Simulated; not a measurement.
# Si3Mo5: field gradients as cell or settings change, part 3 of 4

More tests of how the quadrupolar parameters of Si3Mo5 respond to changes of cell, atoms or settings. The cell is a COD entry. Its positions were relaxed in an earlier run. Planned: ions relaxed at fixed cell; a check of xc; functional r2SCAN at the relaxed positions; a check of accuracy.

DFT, PBE, plane-wave PAW, default files, scalar-relativistic, frozen cores, as far as a step names no other. The steps go on from the part before.

**4. Functional r2SCAN at the relaxed positions**

Input file input.yaml:

```yaml
crystal:
  lattice:
    - [-4.81, 4.81, 2.45]
    - [4.81, -4.81, 2.45]
    - [4.81, 4.81, -2.45]
  atoms:
    - { symbol: Si, position: [0.75, 0.75, 0.0] }
    - { symbol: Si, position: [0.25, 0.25, 0.0] }
    - { symbol: Si, position: [0.1673891733, 0.6673891733, 0.8347783467] }
    - { symbol: Si, position: [0.6673891733, 0.8326108267, 0.5] }
    - { symbol: Si, position: [0.8326108267, 0.3326108267, 0.1652216533] }
    - { symbol: Si, position: [0.3326108267, 0.1673891733, 0.5] }
    - { symbol: Mo, position: [0.25, 0.75, 0.5] }
    - { symbol: Mo, position: [0.75, 0.25, 0.5] }
    - { symbol: Mo, position: [0.7240417354, 0.5766542796, 0.300696015] }
    - { symbol: Mo, position: [0.5766542796, 0.2759582646, 0.8526125442] }
    - { symbol: Mo, position: [0.2759582646, 0.4233457204, 0.699303985] }
    - { symbol: Mo, position: [0.4233457204, 0.7240417354, 0.1473874558] }
    - { symbol: Mo, position: [0.7759582646, 0.0766542796, 0.8526125442] }
    - { symbol: Mo, position: [0.9233457204, 0.7759582646, 0.699303985] }
    - { symbol: Mo, position: [0.2240417354, 0.9233457204, 0.1473874558] }
    - { symbol: Mo, position: [0.0766542796, 0.2240417354, 0.300696015] }
kpoints:
  mp_grid: { grid: [8, 8, 8] }
scf:
  occupations: { method: fermi_dirac, width: 0.05 }
hamiltonian:
  xc: r2scan
  pseudopotentials: { kind: paw, frozen_core: stored }
output:
  forces: true
  stress: true
  populations: true
  efg: { quadrupole_moments_barn: { Mo: -0.022 } }
```

Started as:

```console
$ dft run input.yaml --threads 4 --pin off --max-ram 8192MiB --backend cpu --events-out ev --progress --plain --runs-dir out
```

Standard output:

```text
Warning: RAYON_NUM_THREADS=4 ignored (pool sized by the plan → 4); use --threads N
Mo: output.efg is read without spin–orbit coupling, which moves field gradients at and beside such atoms by some per cent and up to a factor of two; PAW files take it under magnetization.noncollinear and magnetization.spin_orbit
Engine: dft, x86_64-unknown-linux-gnu
Pseudopotentials: kind: paw
Pseudopotential: Si, paw, valence charge 4, recommended cutoff 500 eV (meta_gga), Si.paw
Pseudopotential: Mo, paw, valence charge 14, recommended cutoff 500 eV (meta_gga), Mo.paw
Functional definition: r2SCAN
  parameter k0 = 0.174
  parameter k1 = 0.065
  parameter a1 = 4.9479
  exchange = r2scan_x(k0 = k0, k1 = k1, a1 = a1)
  correlation = r2scan_c
Crystal: 16 atoms, lattice volume = 226.734 Å³
Basis set: ecut = 500 eV, 5745 PW (Γ), exchange–correlation on 216×216×216 points (64 copies of the dense FFT grid, shifted against one another)
Bands: 99, of which v1, the nominal top of the filled ones, is band 82 counted from 1 (81 counted from 0)
Symmetry: 16 space group operations
Space group: I4/mcm (ITA 140), of the structure as read, at distance tolerance 6.1e-5 Å
k-points: 59 of 512
Non-local potential: Si, projectors of the file, l = 0: 2, l = 1: 2, l = 2: 2
Non-local potential: Mo, projectors of the file, l = 0: 3, l = 1: 2, l = 2: 2, l = 3: 1
PAW form: soft (Blöchl's): semilocal exchange-correlation on the pseudo side does not see the compensation charge
PAW frozen core: Si, as the file was generated: the input asks for it (`frozen_core: stored`)
PAW frozen core: Mo, as the file was generated: the input asks for it (`frozen_core: stored`)
PAW one-centre angular grid: Si, 302 points (default); XC on 160 Gauss nodes
PAW one-centre angular grid: Mo, 590 points (default); XC on 160 Gauss nodes
Initial density: superposition of atomic densities (neutral atoms: chi_scale 0, normalization atom), corrected by the library's trained network
Initial wavefunctions: pseudopotential atomic-orbital guess
Functional: x = r2scan, c = r2scan; τ floored in thin density (d = 2e-4 eV/Å³)
SCF iter   1: F=—  HF=-53516.712284 eV  |F-HF|=—  |Δ(HF+E_count)|=         —  Δρ=9.74e-3  dr2=1.41e-1  dr2_τ=2.35e-1  ethr=1.77e-3  ⟨swp⟩=6.0  Hψ=21345  notcnv=0  defer=28
preconditioner: auto → Kerker (q_TF=auto, 2.585 Å⁻¹)  [metal: Δε(μ)=0.023 eV  Ē_g=5.735 eV  σ=0.050 eV  W_gap=0.11  n_scr=54 (ndim 8)  ℏωp=22.6 eV  f_vac=0.000  D(μ)=7.50/eV (n_scr^D=52)]
SCF iter   2: F=—  HF=-53516.804083 eV  |F-HF|=—  |Δ(HF+E_count)|=   9.18e-2  Δρ=5.72e-3  dr2=4.21e-2  dr2_τ=2.54e-3  ethr=8.57e-5  ⟨swp⟩=2.0  Hψ=10027  notcnv=0  defer=180
SCF iter   3: F=—  HF=-53516.806086 eV  |F-HF|=—  |Δ(HF+E_count)|=   2.00e-3  Δρ=1.97e-3  dr2=1.70e-2  dr2_τ=2.44e-3  ethr=2.57e-5  ⟨swp⟩=2.3  Hψ=9952  notcnv=0  defer=180
SCF iter   4: F=—  HF=-53516.805292 eV  |F-HF|=—  |Δ(HF+E_count)|=   7.93e-4  Δρ=5.14e-4  dr2=6.13e-4  dr2_τ=8.64e-5  ethr=1.03e-5  ⟨swp⟩=2.0  Hψ=7251  notcnv=0  defer=180
SCF iter   5: F=—  HF=-53516.805319 eV  |F-HF|=—  |Δ(HF+E_count)|=   2.63e-5  Δρ=1.44e-4  dr2=3.64e-5  dr2_τ=1.24e-6  ethr=3.74e-7  ⟨swp⟩=2.0  Hψ=8096  notcnv=0  defer=180
SCF iter   6: F=—  HF=-53516.804974 eV  |F-HF|=—  |Δ(HF+E_count)|=   3.44e-4  Δρ=2.09e-5  dr2=1.30e-6  dr2_τ=7.09e-8  ethr=2.22e-8  ⟨swp⟩=2.0  Hψ=8282  notcnv=0  defer=180
SCF iter   7: F=-53516.804975 eV  HF=-53516.804975 eV  |F-HF|=9.17e-10  |Δ(HF+E_count)|=   3.01e-7  Δρ=4.55e-6  dr2=5.95e-8  dr2_τ=1.72e-9  ethr=6.10e-11  ⟨swp⟩=9.0  Hψ=25208  notcnv=0
SCF 1 converged in 7 iterations: F = -53516.804975 eV  dr2 = 5.95e-8
SCF converged after 7 iterations
Free energy (F): -53516.804975 eV
Harris-Foulkes:  -53516.804975 eV  (|F-HF|=9.17e-10)
Internal energy: -53516.740533 eV  (E = F + TS)
E sigma→0 (E₀):  -53516.772754 eV
Entropy (-TS):   -0.064442 eV (-4.028 meV/atom)
Fermi energy:    18.754951 eV
--- Per-component energies (eV) ---
  E_band       = -723.612911
  E_kinetic    = 4683.699400
  E_local      = -9568.993033  (includes V_loc(G=0)·N_el)
  E_nonlocal   = 1570.161627
  E_hartree    = 3379.735777
  E_xc         = -2111.195095
  E_vxc        = -2888.011165  (∫ρ·V_xc dr)
  E_paw        = -35291.986091  (= ΣΔE_a)
  E_vpaw       = -1463.488008  (= ΣTr[D̂ρ^β])
  E_aug_tail   = 0.000044  (compensation charges beyond the density's cutoff)
  E_vtau       = 183.550834  (kinetic-family band-sum trace: ∫τ·v_τ [+ j·A + Jᵃ·Aᵃ] dr)
  E_ewald      = -16178.163161
  E_smearing   = -0.064442  (= −TS)
  E_closure    = -0.000000  (closes the sum)
  Σ components = -53516.804975   (vs F -53516.804975, Δ=0.00e0)
--- Forces (eV/Å), atoms counted from 1 ---
  atom   1  Si    -0.00000000     0.00000000     0.00000000
  atom   2  Si    -0.00000000     0.00000000     0.00000000
  atom   3  Si    -0.02265683    -0.02265683     0.00000000
  atom   4  Si     0.02265683    -0.02265683    -0.00000000
  atom   5  Si     0.02265683     0.02265683     0.00000000
  atom   6  Si    -0.02265683     0.02265683     0.00000000
  atom   7  Mo     0.00000000    -0.00000000     0.00000000
  atom   8  Mo     0.00000000     0.00000000     0.00000000
  atom   9  Mo     0.00238650    -0.02574716    -0.00000000
  atom  10  Mo     0.02574716     0.00238650     0.00000000
  atom  11  Mo    -0.00238650     0.02574716     0.00000000
  atom  12  Mo    -0.02574716    -0.00238650     0.00000000
  atom  13  Mo     0.00238650     0.02574716     0.00000000
  atom  14  Mo     0.02574716    -0.00238650    -0.00000000
  atom  15  Mo    -0.00238650    -0.02574716     0.00000000
  atom  16  Mo    -0.02574716     0.00238650    -0.00000000
  max |Σ_I F_I| component: 3.82e-17 eV/Å
--- Stress (GPa, compression-positive) ---
        1.039798       0.000000      -0.000000
        0.000000       1.039798       0.000000
       -0.000000       0.000000      -0.008989
  P = ⅓ Tr σ = 0.6902 GPa (6.902 kbar)
--- PAW observables at the nuclei: V_zz in 10²¹ V/m², potentials from the cell's mean, atoms counted from 1 ---
  atom   1  Si V_zz =    +3.248328   η = 0.0000   by run symmetry: allowed
            electrostatic potential = -1371.052788 V   contact ρ = none
  atom   2  Si V_zz =    +3.248328   η = 0.0000   by run symmetry: allowed
            electrostatic potential = -1371.052788 V   contact ρ = none
  atom   3  Si V_zz =    +3.877853   η = 0.3690   by run symmetry: allowed
            electrostatic potential = -1371.077876 V   contact ρ = none
  atom   4  Si V_zz =    +3.877853   η = 0.3690   by run symmetry: allowed
            electrostatic potential = -1371.077876 V   contact ρ = none
  atom   5  Si V_zz =    +3.877853   η = 0.3690   by run symmetry: allowed
            electrostatic potential = -1371.077876 V   contact ρ = none
  atom   6  Si V_zz =    +3.877853   η = 0.3690   by run symmetry: allowed
            electrostatic potential = -1371.077876 V   contact ρ = none
  atom   7  Mo V_zz =    +1.737611   η = 0.0000   by run symmetry: allowed   C_q = -0.9243 MHz
            electrostatic potential = -6360.121217 V   contact ρ = none
  atom   8  Mo V_zz =    +1.737611   η = 0.0000   by run symmetry: allowed   C_q = -0.9243 MHz
            electrostatic potential = -6360.121217 V   contact ρ = none
  atom   9  Mo V_zz =    +4.342825   η = 0.7582   by run symmetry: allowed   C_q = -2.3102 MHz
            electrostatic potential = -6359.867658 V   contact ρ = none
  atom  10  Mo V_zz =    +4.342825   η = 0.7582   by run symmetry: allowed   C_q = -2.3102 MHz
            electrostatic potential = -6359.867658 V   contact ρ = none
  atom  11  Mo V_zz =    +4.342825   η = 0.7582   by run symmetry: allowed   C_q = -2.3102 MHz
            electrostatic potential = -6359.867658 V   contact ρ = none
  atom  12  Mo V_zz =    +4.342825   η = 0.7582   by run symmetry: allowed   C_q = -2.3102 MHz
            electrostatic potential = -6359.867658 V   contact ρ = none
  atom  13  Mo V_zz =    +4.342825   η = 0.7582   by run symmetry: allowed   C_q = -2.3102 MHz
            electrostatic potential = -6359.867658 V   contact ρ = none
  atom  14  Mo V_zz =    +4.342825   η = 0.7582   by run symmetry: allowed   C_q = -2.3102 MHz
            electrostatic potential = -6359.867658 V   contact ρ = none
  atom  15  Mo V_zz =    +4.342825   η = 0.7582   by run symmetry: allowed   C_q = -2.3102 MHz
            electrostatic potential = -6359.867658 V   contact ρ = none
  atom  16  Mo V_zz =    +4.342825   η = 0.7582   by run symmetry: allowed   C_q = -2.3102 MHz
            electrostatic potential = -6359.867658 V   contact ρ = none
--- Band table (eV; the first three rows and the last of 59) ---
  k-point 0: bands = ["-44.4284", "-44.3213", "-44.2910", "-44.2910", "-44.2462", "-44.2318", "-44.2039", "-44.2039", "-44.1749", "-44.0172", "-19.0187", "-18.0315", "-18.0182", "-18.0182", "-17.9727", "-17.9705", "-17.9705", "-17.8632", "-17.8589", "-17.8241", "-17.8241", "-17.7285", "-17.6665", "-17.6657", "-17.5951", "-17.5951", "-17.4976", "-17.4976", "-17.4891", "-17.4633", "-17.4143", "-17.4143", "-17.4011", "-17.3773", "-17.3773", "-17.3455", "-17.3408", "-17.3408", "-17.3179", "-16.5501", "6.4025", "8.2686", "9.3693", "9.7183", "9.7183", "11.6162", "12.1230", "12.2052", "12.2052", "12.6090", "13.6503", "13.6503", "13.7425", "13.8707", "13.8993", "13.9293", "14.0147", "14.0147", "14.6667", "14.6667", "14.6720", "14.7819", "14.7819", "15.0489", "15.0677", "15.3582", "15.6690", "15.6690", "16.0117", "16.4509", "16.4509", "16.4862", "16.5580", "16.6158", "16.9087", "17.5297", "17.5297", "18.2300", "18.5143", "18.5143", "19.0780", "19.1013", "19.3014", "19.3014", "19.5036", "19.7507", "19.7507", "19.7935", "19.8772", "20.3754", "20.6958", "20.9335", "20.9335", "20.9336", "21.4818", "21.4818", "21.5538", "21.6636", "21.6636"]
  k-point 1: bands = ["-44.4280", "-44.3209", "-44.2929", "-44.2898", "-44.2455", "-44.2351", "-44.2035", "-44.2016", "-44.1749", "-44.0172", "-19.0187", "-18.0461", "-18.0138", "-17.9981", "-17.9960", "-17.9696", "-17.9453", "-17.8661", "-17.8636", "-17.8332", "-17.8199", "-17.7320", "-17.6677", "-17.6625", "-17.5940", "-17.5939", "-17.5015", "-17.4911", "-17.4836", "-17.4707", "-17.4253", "-17.4088", "-17.3976", "-17.3773", "-17.3704", "-17.3628", "-17.3454", "-17.3293", "-17.3140", "-16.5501", "6.4479", "8.2571", "9.2535", "9.7199", "9.7313", "11.5978", "11.9963", "12.2918", "12.3032", "12.6273", "13.4868", "13.6811", "13.7133", "13.8750", "13.8764", "13.9170", "14.0657", "14.1856", "14.5944", "14.6492", "14.7076", "14.7445", "14.7902", "15.0296", "15.2140", "15.3836", "15.6584", "15.8027", "16.0149", "16.4022", "16.4365", "16.4755", "16.6487", "16.6499", "16.9488", "17.4582", "17.5523", "18.1606", "18.4220", "18.4832", "18.9804", "19.1133", "19.1863", "19.3529", "19.4655", "19.5839", "19.7237", "19.8720", "19.9764", "20.4565", "20.7155", "20.7464", "20.8719", "20.9953", "21.3798", "21.4798", "21.5472", "21.5716", "21.7231"]
  k-point 2: bands = ["-44.4270", "-44.3196", "-44.2976", "-44.2867", "-44.2440", "-44.2424", "-44.2026", "-44.1975", "-44.1750", "-44.0172", "-19.0185", "-18.0557", "-18.0155", "-18.0029", "-17.9767", "-17.9674", "-17.9211", "-17.8765", "-17.8645", "-17.8518", "-17.8233", "-17.7318", "-17.6679", "-17.6627", "-17.5910", "-17.5846", "-17.5072", "-17.4850", "-17.4836", "-17.4752", "-17.4408", "-17.3993", "-17.3960", "-17.3801", "-17.3773", "-17.3578", "-17.3546", "-17.3244", "-17.3057", "-16.5502", "6.5710", "8.2049", "9.0359", "9.7228", "9.7264", "11.5553", "11.8921", "12.2757", "12.4845", "12.7379", "13.3176", "13.5068", "13.7509", "13.9297", "13.9362", "13.9499", "14.1253", "14.2654", "14.5222", "14.6036", "14.7780", "14.8152", "14.8317", "14.9245", "15.4290", "15.4639", "15.7421", "16.0223", "16.1300", "16.3138", "16.4064", "16.4441", "16.7141", "16.7798", "17.0514", "17.2765", "17.6249", "18.0307", "18.2335", "18.3871", "18.7266", "18.9585", "19.1815", "19.2848", "19.3563", "19.4290", "19.8077", "19.8536", "20.0966", "20.4210", "20.5283", "20.7134", "20.7362", "21.2246", "21.2526", "21.4538", "21.4688", "21.4830", "21.5000"]
  k-point 58: bands = ["-44.4235", "-44.3059", "-44.3059", "-44.2858", "-44.2714", "-44.2418", "-44.1897", "-44.1897", "-44.1784", "-44.0172", "-19.0182", "-18.0423", "-18.0151", "-18.0151", "-17.9448", "-17.9448", "-17.9228", "-17.8955", "-17.8955", "-17.8777", "-17.8017", "-17.6971", "-17.6732", "-17.6421", "-17.5891", "-17.5891", "-17.5358", "-17.5089", "-17.4746", "-17.4538", "-17.4538", "-17.4532", "-17.4532", "-17.3550", "-17.3550", "-17.3403", "-17.3403", "-17.3374", "-17.2748", "-16.5503", "7.0397", "8.4952", "8.4952", "9.3184", "9.3793", "11.3058", "11.7610", "12.3630", "12.3792", "12.3792", "13.2158", "13.4858", "13.7050", "13.7050", "13.8683", "14.4676", "14.4676", "14.5534", "14.9137", "14.9137", "15.0905", "15.2523", "15.5536", "15.6179", "15.6179", "15.8778", "15.8778", "15.8949", "16.0567", "16.0750", "16.0750", "16.5714", "16.6369", "16.9349", "17.4487", "17.4513", "17.4513", "17.8039", "17.8161", "17.8831", "17.8831", "18.5142", "18.9976", "18.9976", "19.0436", "19.1328", "19.1328", "19.4597", "19.5060", "19.8878", "20.2002", "21.0088", "21.0283", "21.0283", "21.2426", "21.4653", "21.4653", "21.6751", "22.1579"]
--- Löwdin populations: 16 sites ---
  site symbol       q [e]
     0     Si      3.9792
     1     Si      3.9792
     2     Si      4.0177
     3     Si      4.0177
     4     Si      4.0177
     5     Si      4.0177
     6     Mo     13.8693
     7     Mo     13.8693
     8     Mo     13.8752
     9     Mo     13.8752
    10     Mo     13.8752
    11     Mo     13.8752
    12     Mo     13.8752
    13     Mo     13.8752
    14     Mo     13.8752
    15     Mo     13.8752
  spilling = 0.007503 (of n_electrons = 164.000000)
```

It took 25 s on 4 threads of Intel Xeon 6975P-C (Granite Rapids), shared host; peak memory 2.2 GiB.

At the end: no gap over 0.1 eV on the mesh, largest force 0.032 eV/Å, pressure 0.7 GPa.

What changed since step 2 (V_zz in 10²¹ V/m²):

| site | atoms | V_zz, PBE, rigid cores | V_zz, r2SCAN, rigid cores | η, PBE, rigid cores | η, r2SCAN, rigid cores |
| --- | --- | --- | --- | --- | --- |
| Si1 | 1, 2 | 3.22 | 3.25 | 0.00 | 0.00 |
| Si3 | 3, 4, 5, … | 3.95 | 3.88 | 0.35 | 0.37 |
| Mo7 | 7, 8 | 1.19 | 1.74 | 0.00 | 0.00 |
| Mo9 | 9, 10, 11, … | 4.21 | 4.34 | 0.85 | 0.76 |

The sizes of the gradients above 0.15 moved by 2.5 % in the median, 46 % at the site that moves most (small gradients counted from 0.15; Mo7, 1.19 to 1.74). The cutoff follows the datasets, from 420 to 500 eV. With rigid cores the core electrons don't respond to the crystal's field.

(Part 3 of 4 ends here.)
